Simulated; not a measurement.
# InSe: guest atoms put in, part 4 of 4

This session takes InSe and sets out to relax the crystal and test it as a host for Na.

DFT PBE+D3(BJ), scalar-relativistic, plane waves, PAW.

### Step 9. The relaxation

The COD entry's cell or inner coordinates are ideal or old and differ from later refinements, so a difference from it is no clean test against experiment.

Input file input.yaml:

```yaml
crystal:
  lattice:
    - [2.0466723823, 1.1816468508, 9.8073099002]
    - [-2.0466723823, 1.1816468508, 9.8073099002]
    - [0.0, -2.3632937017, 9.8073099002]
  atoms:
    - { symbol: In, position: [1.0011638009, 1.0011638009, 1.0011638009] }
    - { symbol: In, position: [0.1057315552, 0.1057315552, 0.1057315552] }
    - { symbol: Se, position: [0.6173731757, 0.6173731757, 0.6173731757] }
    - { symbol: Se, position: [0.823386341, 0.823386341, 0.823386341] }
    - { symbol: Na, position: [0.2216606497, 0.2216606497, 0.2216606497] }
basis:
  ecutwfc: 420
kpoints:
  mp_grid: { grid: [12, 12, 12] }
hamiltonian:
  xc: pbe
  dispersion: d3bj
scf:
  occupations: { method: gaussian, width: 0.1 }
output:
  forces: true
  stress: true
  eigenvalues: true
relax:
  adjacent_minimum: "off"
  f_tol: 0.025
  max_steps: 70
  cell: { stress_tol: 0.12 }
```

Command:

```console
$ dft run input.yaml --threads 2 --pin off --max-ram 5120MiB --backend cpu --events-out ev --progress --plain --runs-dir out
```

Output:

```text
Warning: RAYON_NUM_THREADS=2 ignored (pool sized by the plan → 2); use --threads N
basis.fft_grid_basis auto: the FFT boxes are laid along the combinations [[1, 0, -1], [0, 1, -1], [0, 0, 1]] of the cell's own vectors, 4.093, 4.093 and 10.088 Å long. The dense box has 30×30×72 points. Along the cell's own vectors, as sized, it would have 72×72×72, 5.76 times as many. Of the 6 symmetry operations that the crystal satisfies within crystal.symmetry.tolerance (time reversal apart; of a slab, those that keep its plane) the dense box along the cell's own vectors carries 6, and the one as laid loses 4 of those. basis.fft_grid_basis: typed keeps the cell's own vectors: state it where this run's energies or levels are differenced outside the engine with another run's, or held beside a run that keeps those vectors.
Engine: dft, aarch64-unknown-linux-gnu
Pseudopotentials: kind: paw
Pseudopotential: In, paw, valence charge 13, recommended cutoff 420 eV (normal), In.paw
Pseudopotential: Se, paw, valence charge 16, recommended cutoff 420 eV (normal), Se.paw
Pseudopotential: Na, paw, valence charge 9, recommended cutoff 420 eV (normal), Na.paw
Functional definition: PBE
  parameter kappa = 0.804
  parameter beta = 0.06672455060314922
  exchange = pbe_x(kappa = kappa, mu = beta*pi^2/3)
  correlation = pbe_c(beta = beta)
Crystal: 5 atoms, lattice volume = 142.311 Å³
Basis set: ecut = 420 eV, 2763 PW (Γ), FFT grids on a1−a3, a2−a3, a3, exchange–correlation on 60×60×144 points (8 copies of the dense FFT grid, shifted against one another)
Bands: 41, of which v1, the nominal top of the filled ones, is band 34 counted from 1 (33 counted from 0)
Symmetry: 6 space group operations
Space group: R3m (ITA 160), of the structure as read, at distance tolerance 5.2e-5 Å
k-points: 189 of 1728 (time reversal used)
Non-local potential: In, projectors of the file, l = 0: 2, l = 1: 2, l = 2: 2, l = 3: 2
Non-local potential: Se, projectors of the file, l = 0: 2, l = 1: 2, l = 2: 3, l = 3: 1
Non-local potential: Na, projectors of the file, l = 0: 3, l = 1: 2, l = 2: 1
PAW form: soft (Blöchl's): semilocal exchange-correlation on the pseudo side does not see the compensation charge
PAW one-centre angular grid: In, 590 points (default); XC on 64 Gauss nodes
PAW one-centre angular grid: Se, 590 points (default); XC on 64 Gauss nodes
PAW one-centre angular grid: Na, 110 points (default); XC on 64 Gauss nodes
Initial density: superposition of atomic densities (neutral atoms: chi_scale 0, normalization atom), corrected by the library's trained network
Initial wavefunctions: pseudopotential atomic-orbital guess
Functional: x = pbe(κ = 0.804, μ = 0.2195149727645171), c = pbe(β = 0.06672455060314922)
SCF iter   1: F=—  HF=-23624.427809 eV  |F-HF|=—  |Δ(HF+E_count)|=         —  Δρ=2.44e-3  dr2=2.35e-2  ethr=1.77e-3  ⟨swp⟩=7.0  Hψ=30546  notcnv=0
preconditioner: auto → LDOS  [metal: Δε(μ)=0.005 eV  Ē_g=13.641 eV  σ=0.100 eV  W_gap=0.03  n_scr=36 (ndim 8)  ℏωp=19.4 eV  f_vac=0.064  D(μ)=4.02/eV (n_scr^D=30)  β→1.0]
SCF iter   2: F=—  HF=-23624.422934 eV  |F-HF|=—  |Δ(HF+E_count)|=   4.88e-3  Δρ=2.35e-3  dr2=6.35e-3  ethr=3.51e-5  ⟨swp⟩=2.0  Hψ=13872  notcnv=0  defer=410
SCF iter   3: F=—  HF=-23624.422480 eV  |F-HF|=—  |Δ(HF+E_count)|=   4.54e-4  Δρ=9.96e-4  dr2=2.05e-3  ethr=9.47e-6  ⟨swp⟩=2.0  Hψ=11035  notcnv=0  defer=410
SCF iter   4: F=—  HF=-23624.421982 eV  |F-HF|=—  |Δ(HF+E_count)|=   4.97e-4  Δρ=4.29e-4  dr2=4.53e-4  ethr=3.07e-6  ⟨swp⟩=2.0  Hψ=10467  notcnv=0  defer=410
SCF iter   5: F=—  HF=-23624.421854 eV  |F-HF|=—  |Δ(HF+E_count)|=   1.28e-4  Δρ=1.48e-4  dr2=5.72e-5  ethr=6.76e-7  ⟨swp⟩=2.0  Hψ=11025  notcnv=0  defer=410
SCF iter   6: F=—  HF=-23624.421828 eV  |F-HF|=—  |Δ(HF+E_count)|=   2.64e-5  Δρ=3.54e-5  dr2=9.41e-6  ethr=8.54e-8  ⟨swp⟩=2.0  Hψ=11024  notcnv=0  defer=410
SCF iter   7: F=—  HF=-23624.421826 eV  |F-HF|=—  |Δ(HF+E_count)|=   1.40e-6  Δρ=2.51e-5  dr2=1.40e-6  ethr=1.40e-8  ⟨swp⟩=2.0  Hψ=11022  notcnv=0  defer=410
SCF iter   8: F=—  HF=-23624.421826 eV  |F-HF|=—  |Δ(HF+E_count)|=   2.35e-7  Δρ=7.92e-6  dr2=4.95e-7  ethr=2.09e-9  ⟨swp⟩=2.0  Hψ=10691  notcnv=0  defer=410
SCF iter   9: F=—  HF=-23624.421826 eV  |F-HF|=—  |Δ(HF+E_count)|=   6.74e-8  Δρ=4.36e-6  dr2=1.19e-7  ethr=7.39e-10  ⟨swp⟩=2.0  Hψ=8220  notcnv=0  defer=410
SCF iter  10: F=-23624.421826 eV  HF=-23624.421826 eV  |F-HF|=2.48e-8  |Δ(HF+E_count)|=   1.57e-8  Δρ=1.72e-6  dr2=2.75e-8  ethr=1.49e-10  ⟨swp⟩=8.9  Hψ=29530  notcnv=0
SCF 1 converged in 10 iterations: F = -23624.421826 eV  dr2 = 2.75e-8
relax step   1: F+E_penalty+E_count = -23624.42182598 eV  Δ(F+E_penalty+E_count) = +0.000e0 eV  max|allowed force component| = 2.022e-2 eV/Å  Δτ_max = 0.0000 Å  P = +0.055 GPa  Ω = 142.311 Å³  (10 SCF iters, dr2 threshold 1.00e-7 eV, accepted)
Initial density: handed on by an earlier stage of this run
Initial wavefunctions: pseudopotential atomic-orbital guess (no wavefunctions were taken with the density)
iter 1 solved again at ethr=3.61e-7 eV; its pass at ethr=3.10e-3 eV (dr2=2.42e-4 eV) is discarded
SCF iter   1: F=—  HF=-23624.421837 eV  |F-HF|=—  |Δ(HF+E_count)|=         —  Δρ=1.76e-6  dr2=2.55e-8  ethr=3.61e-7  ⟨swp⟩=2.3  Hψ=46206  notcnv=0
eigensolver tolerance schedule: the retry pair's looser diagonalisation over-reported the residual by 9481.10 of it (diagonalisation noise at an unbounded share of the residual, at the tolerance the schedule requests for it); recorded, not acted on — ethr = c·dr2/N_el stays at c = 1.0e-1
preconditioner: auto → LDOS  [metal: Δε(μ)=0.004 eV  Ē_g=13.607 eV  σ=0.100 eV  W_gap=0.02  n_scr=36 (ndim 8)  ℏωp=19.4 eV  f_vac=0.076  D(μ)=4.07/eV (n_scr^D=30)  β→1.0]
SCF iter   2: F=—  HF=-23624.421826 eV  |F-HF|=—  |Δ(HF+E_count)|=   1.08e-5  Δρ=2.65e-6  dr2=1.45e-8  ethr=3.81e-11  ⟨swp⟩=3.0  Hψ=17892  notcnv=0
SCF iter   3: F=—  HF=-23624.421826 eV  |F-HF|=—  |Δ(HF+E_count)|=   1.82e-9  Δρ=9.44e-7  dr2=8.85e-9  ethr=2.17e-11  ⟨swp⟩=2.0  Hψ=10343  notcnv=0
SCF iter   4: F=—  HF=-23624.421826 eV  |F-HF|=—  |Δ(HF+E_count)|=   1.46e-9  Δρ=9.84e-7  dr2=1.64e-9  ethr=1.32e-11  ⟨swp⟩=1.8  Hψ=7975  notcnv=0
SCF iter   5: F=—  HF=-23624.421826 eV  |F-HF|=—  |Δ(HF+E_count)|=  2.98e-10  Δρ=6.31e-7  dr2=4.21e-10  ethr=2.45e-12  ⟨swp⟩=2.0  Hψ=11457  notcnv=0
SCF iter   6: F=-23624.421826 eV  HF=-23624.421826 eV  |F-HF|=9.46e-11  |Δ(HF+E_count)|=  2.91e-11  Δρ=2.21e-7  dr2=1.26e-10  ethr=1.00e-12  ⟨swp⟩=4.3  Hψ=24182  notcnv=0
SCF 2 converged in 6 iterations: F = -23624.421826 eV  dr2 = 1.26e-10
relax step   2: F+E_penalty+E_count = -23624.42182600 eV  Δ(F+E_penalty+E_count) = -2.061e-8 eV  max|allowed force component| = 2.015e-2 eV/Å  Δτ_max = 0.0000 Å  P = +0.055 GPa  Ω = 142.311 Å³  stress off target by 5.51e-2 GPa  SCF on the basis re-selected at this cell (its energy is not comparable with the rows above)  (6 SCF iters)
basis re-selected at this cell: Δ(F+E_penalty+E_count) = -2.061e-8 eV, ΔP = -0.000 GPa vs the last step (what re-selecting the basis moved, of the pressure what is left beyond the Pulay correction that the steps carried, after the strain that the cell walked since its last selection, with what the two solves' SCF thresholds leave and, on support functions, any second-order correction that the steps lacked; it is no measure of the basis error at this ecutwfc). This SCF's stress stands 5.51e-2 GPa from its target on what of the cell is left free (relax.cell.stress_tol is 1.20e-1 GPa) and its largest allowed force component is 2.02e-2 eV/Å (relax.f_tol is 2.50e-2 eV/Å): within both
SCF converged after 6 iterations
Free energy (F): -23624.421826 eV
Harris-Foulkes:  -23624.421826 eV  (|F-HF|=9.46e-11)
Internal energy: -23624.401485 eV  (E = F + TS)
E sigma→0 (E₀):  -23624.411656 eV
Entropy (-TS):   -0.020341 eV (-4.068 meV/atom)
Fermi energy:    7.303082 eV
--- Per-component energies (eV) ---
  E_band       = -1133.370258
  E_kinetic    = 841.674488
  E_local      = -9391.689132  (includes V_loc(G=0)·N_el)
  E_nonlocal   = -343.609602
  E_hartree    = 4203.607134
  E_xc         = -679.552748
  E_vxc        = -446.499921  (∫ρ·V_xc dr)
  E_paw        = -12390.530784  (= ΣΔE_a)
  E_vpaw       = -200.459386  (= ΣTr[D̂ρ^β])
  E_aug_tail   = -0.001148  (compensation charges beyond the density's cutoff)
  E_ewald      = -5862.902895
  E_disp       = -1.396799  (pairwise vdW)
  E_smearing   = -0.020341  (= −TS)
  E_closure    = 0.000000  (closes the sum)
  Σ components = -23624.421826   (vs F -23624.421826, Δ=0.00e0)
--- Forces (eV/Å), atoms counted from 1 ---
  atom   1  In     0.00000000     0.00000000    -0.01550241
  atom   2  In    -0.00000000    -0.00000000     0.00823016
  atom   3  Se     0.00000000    -0.00000000     0.00568432
  atom   4  Se     0.00000000     0.00000000    -0.01856592
  atom   5  Na     0.00000000    -0.00000000     0.02015221
  max |Σ_I F_I| component: 1.64e-6 eV/Å
--- Stress (GPa, compression-positive) ---
        0.054199       0.000000       0.000000
        0.000000       0.054199      -0.000000
        0.000000      -0.000000       0.055149
  P = ⅓ Tr σ = 0.0545 GPa (0.545 kbar)
--- Band table (eV; the first three rows and the last of 189) ---
  k-point 0: bands = ["-45.3090", "-40.7653", "-40.7653", "-40.7642", "-40.7594", "-40.7594", "-40.7214", "-40.7214", "-40.7207", "-40.7169", "-40.7169", "-17.2393", "-17.2237", "-17.2237", "-7.8471", "-7.7736", "-7.7736", "-7.7382", "-7.7382", "-7.7189", "-7.7189", "-7.6277", "-7.6277", "-7.5865", "-6.5914", "-6.4090", "0.4640", "2.2752", "4.3410", "5.2241", "5.2241", "5.3400", "5.3400", "7.2236", "7.9969", "10.4070", "10.8763", "10.8763", "11.7391", "11.7391", "12.1918"]
  k-point 1: bands = ["-45.3090", "-40.7653", "-40.7653", "-40.7642", "-40.7594", "-40.7594", "-40.7215", "-40.7214", "-40.7207", "-40.7169", "-40.7169", "-17.2391", "-17.2245", "-17.2239", "-7.8465", "-7.7900", "-7.7711", "-7.7503", "-7.7354", "-7.7220", "-7.7170", "-7.6379", "-7.6281", "-7.5799", "-6.5335", "-6.3558", "0.5153", "2.2561", "4.2739", "4.9428", "5.0672", "5.1558", "5.2727", "7.3828", "8.3923", "10.3578", "10.5536", "10.9085", "11.4349", "11.8422", "12.2884"]
  k-point 2: bands = ["-45.3089", "-40.7653", "-40.7653", "-40.7642", "-40.7594", "-40.7594", "-40.7215", "-40.7215", "-40.7206", "-40.7169", "-40.7169", "-17.2385", "-17.2269", "-17.2244", "-7.8544", "-7.8218", "-7.7852", "-7.7656", "-7.7281", "-7.7274", "-7.7102", "-7.6536", "-7.6293", "-7.5676", "-6.3767", "-6.2119", "0.6535", "2.1703", "3.8305", "4.4258", "4.8893", "4.9810", "5.0990", "7.5487", "8.8908", "9.7094", "10.4571", "10.9476", "11.4607", "12.0481", "12.1355"]
  k-point 188: bands = ["-45.3090", "-40.7653", "-40.7653", "-40.7642", "-40.7594", "-40.7594", "-40.7214", "-40.7214", "-40.7207", "-40.7169", "-40.7169", "-17.2393", "-17.2237", "-17.2237", "-7.8472", "-7.7737", "-7.7737", "-7.7382", "-7.7382", "-7.7188", "-7.7188", "-7.6277", "-7.6277", "-7.5865", "-6.5663", "-6.4368", "0.6735", "1.7485", "5.2054", "5.2054", "5.3605", "5.3605", "5.4936", "5.9538", "8.3106", "10.6110", "10.8412", "10.8412", "11.7860", "11.7860", "12.4168"]
--- Relaxed structure (1 steps of the walk, 1 accepted, 1 SCFs on fresh bases) ---
  F+E_penalty+E_count = -23624.42182600 eV   max|allowed force component| = 2.015e-2 eV/Å   (the final SCF, on the basis selected at the relaxed cell)
  cell:  # Å, volume = 142.3106 Å³
    - [2.046672382273549, 1.1816468508319375, 9.807309900202007]
    - [-2.046672382273549, 1.1816468508319375, 9.807309900202007]
    - [0.0, -2.3632937017138778, 9.807309900195984]
  atoms:
    - { symbol: In, position: [1.0011638009000001, 1.0011638009000001, 1.0011638009000001] }
    - { symbol: In, position: [0.10573155519999998, 0.10573155519999998, 0.1057315552] }
    - { symbol: Se, position: [0.6173731757, 0.6173731757, 0.6173731757] }
    - { symbol: Se, position: [0.8233863409999997, 0.8233863409999997, 0.823386341] }
    - { symbol: Na, position: [0.22166064969999996, 0.22166064969999996, 0.22166064970000002] }
```

Wall time 3.3 min (2 threads of Arm Neoverse N1, shared host); peak memory 1 GiB.

The steps of the relaxation:

| step | energy from step 1 (eV/cell) | largest force component (eV/Å) | pressure (GPa) | volume (Å³) |
| --- | --- | --- | --- | --- |
| 1 | 0.0000 | 0.0202 | 0.05 | 142.31 |
| 2 | 0.0000 | 0.0202 | 0.05 | 142.31 |

Step 1 is the start. Step 2 repeats the geometry before on a plane-wave basis chosen anew for that cell, so the energy can jump there without any move; the table keeps such jumps.

| input's cell | before | after | change |
| --- | --- | --- | --- |
| a (Å) | 10.088 | 10.088 | +0.0 % |
| b (Å) | 10.088 | 10.088 | +0.0 % |
| c (Å) | 10.088 | 10.088 | +0.0 % |
| volume (Å³/atom) | 28.46 | 28.46 | -0.0 % |

### Step 10. Variant: ecutwfc 25.7 Ry, mp_grid.grid [4, 4, 4], lower_state_search light

input.yaml, as its differences from that of step 9:

```diff
@@ -12,5 +12,5 @@
 basis:
-  ecutwfc: 420
+  ecutwfc: "25.7 Ry"
 kpoints:
-  mp_grid: { grid: [12, 12, 12] }
+  mp_grid: { grid: [4, 4, 4] }
 hamiltonian:
@@ -20,10 +20,6 @@
   occupations: { method: gaussian, width: 0.1 }
+  lower_state_search: light
 output:
   forces: true
+  eigenvalues: true
   stress: true
-  eigenvalues: true
-relax:
-  adjacent_minimum: "off"
-  f_tol: 0.025
-  max_steps: 70
-  cell: { stress_tol: 0.12 }
```

Command:

```console
$ dft run input.yaml --threads 2 --pin off --max-ram 5120MiB --backend cpu --events-out ev --progress --plain --runs-dir out
```

Output, shortened:

```text
Warning: basis.ecutwfc = 349.6663132609458 eV is below the records' recommended 420 eV, and the density's cutoff is lower with it unless basis.ecutrho_ratio is high enough to keep the records' density cutoff: compare with a run at a higher cutoff
Warning: RAYON_NUM_THREADS=2 ignored (pool sized by the plan → 2); use --threads N
[...]
[... 3 set-up lines as earlier in the session ...]
[...]
Entropy (-TS):   -0.025177 eV (-5.035 meV/atom)
Fermi energy:    7.346916 eV
[...]
--- Forces (eV/Å), atoms counted from 1 ---
  atom   1  In     0.00000000     0.00000000    -0.02405447
  atom   2  In    -0.00000000    -0.00000000     0.04446800
  atom   3  Se     0.00000000    -0.00000000     0.03564061
  atom   4  Se     0.00000000     0.00000000    -0.06925477
  atom   5  Na     0.00000000    -0.00000000     0.01322200
[...]
--- Stress (GPa, compression-positive) ---
        0.306910       0.000000       0.000000
        0.000000       0.306910       0.000000
        0.000000       0.000000      -0.191002
  P = ⅓ Tr σ = 0.1409 GPa (1.409 kbar)
--- Band table (eV; the first three rows and the last of 13) ---
[...]
```

Run time: 4.8 s. Hardware: 2 threads of Arm Neoverse N1, shared host; peak memory 0.36 GiB.

| run | ending | energy change | pressure (GPa) | gap (eV) | force (eV/Å) | cycles | time |
| --- | --- | --- | --- | --- | --- | --- | --- |
| step 9 | converged | 0 | 0.1 | 0.00 | 0.02 | - | 3.3 min |
| variant | converged | +6.3 meV/atom | 0.1 | 0.00 | 0.07 | 9 | 4.8 s |

The log warns that the cutoff is under what these potentials recommend, so the shift holds truncation error.

### Step 11. Comparison

Reference energies from separate runs at this level: Na metal -1486.578 eV an atom. All energies are at zero smearing, without zero-point or thermal terms.

| case | formula | energy (eV/cell) | energy per guest taken up (eV) | mean voltage (V) | ΔV (%) | Δ of the computed cell's vectors (%) | space group | gap (eV) |
| --- | --- | --- | --- | --- | --- | --- | --- | --- |
| 1 Na put on empty site 1 in one host cell | NaIn2Se2 | -23624.4117 | -0.75 | 0.75 | +21.2 | +17.0 +17.0 +17.0 | R3m | 0 |

Surroundings of the first guest after relaxing: case 1, 7 host atoms (InSe) from 2.99 Å.

### Step 12. Outcome

This closing draws on all 4 parts. 

| quantity | value |
| --- | --- |
| relaxed cell (conventional) | a = 4.040 Å, b = 4.040 Å, c = 24.907 Å, α = 90.00°, β = 90.00°, γ = 120.00° |
| space group (0.01 Å) | R3m (No. 160) |
| volume | 29.34 Å³/atom |
| 1 Na put on empty site 1 in one host cell | -0.75 eV (0.75 V), volume +21.2 %, gap 0 eV |
| step 4, run with symmetry.detect false (against step 3) | 0.0 meV/atom |
| step 10, run with ecutwfc 25.7 Ry, mp_grid.grid [4, 4, 4], lower_state_search light (against step 9) | +6.3 meV/atom; the largest force goes from 0.02 to 0.07 eV/Å |

**Reading.** The volume hardly moved (+0.4 %). Against the measured lattice constant a of InSe, 4.002 Å (“High Broad‐Band Photoresponsivity of Mechanically Formed InSe–Graphene van der Waals Heterostructures”, 2015, pmc:4768130), the calculated 4.040 Å is off by +1.0 %. A measured lattice constant c of InSe is 24.961 Å (“High Broad‐Band Photoresponsivity of Mechanically Formed InSe–Graphene van der Waals Heterostructures”, 2015, pmc:4768130); the calculated 24.907 Å misses it by -0.2 %. That is the cell relaxed with PBE+D3(BJ), without thermal expansion or zero-point motion. Uptake of Na from Na metal is favourable, by 0.75 eV at best (0.75 V), with the volume changing by +21.2 %. Spin polarisation is off in the runs that give these values; a magnetic solution could lie lower.
